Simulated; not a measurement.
Input of a run:

File input.yaml:

```yaml
crystal:
  lattice:
    - [3.569767, -2.99478, 0.0]
    - [3.569767, 2.99478, 0.0]
    - [0.0, 0.0, 9.462652]
  atoms:
    - { symbol: Se, position: [0.212422, 0.787578, 0.879385] }
    - { symbol: Se, position: [0.787578, 0.212422, 0.120615] }
    - { symbol: Se, position: [0.287578, 0.712422, 0.379385] }
    - { symbol: Se, position: [0.712422, 0.287578, 0.620615] }
    - { symbol: C, position: [0.0, 0.0, 0.0] }
    - { symbol: C, position: [0.5, 0.5, 0.5] }
hamiltonian:
  xc: pbe
  pseudopotentials: { kind: paw }
kpoints:
  mp_grid: { grid: [5, 5, 3] }
scf:
  occupations: { method: fermi_dirac, width: 0.05 }
output:
  forces: true
  stress: true
  eigenvalues: true
relax:
  f_tol: 0.01
  max_steps: 40
  cell: { stress_tol: 0.05, p_target: 20.0 }
```

Potentials or basis: built-in PAW.

Launch:

```console
$ dft run input.yaml --threads 2 --pin off --max-ram 5632MiB --backend cpu --events-out ev --progress --plain --runs-dir out
```

Question: Predict the band gap on the k mesh.

Answer: None (metal or under the smearing width).

Question: Predict the space group after relaxing (to 0.05 Å).

Answer: Cmce (No. 64).

Step by step:
```
step  energy change (eV)  largest force (eV/Å)  volume (Å³)
   1              0.0000                0.1712       202.32
   2              0.1087                0.5680       176.10
   3              0.3737                0.9833       153.24
   4              0.8017                0.8326       133.90
   5              1.4820                0.7085       117.92
   6              2.3591                0.5613       105.23
   7              3.3153                0.3735        95.60
   8              3.4268                0.1533        94.57
   9              3.4410                0.0683        94.44
  10              3.4245                0.0126        94.56
  11              3.4126                0.0075        94.65
  12              3.4153                0.0001        94.63
  13              3.4254                0.0012        94.63
  14              3.4424                0.0025        94.49
  15              3.4425                0.0025        94.49
```

Caveat: the volume moved by over 15 %; the plane-wave basis is chosen anew once the cell has moved, so the energies of steps on either side of that aren't comparable.

The PBE cell relaxation behind this (6 atoms in its input) needed 49 s on 2 threads of Arm Neoverse V2, with a peak memory of 0.51 GiB. The host was shared with other jobs. The program was a development build.
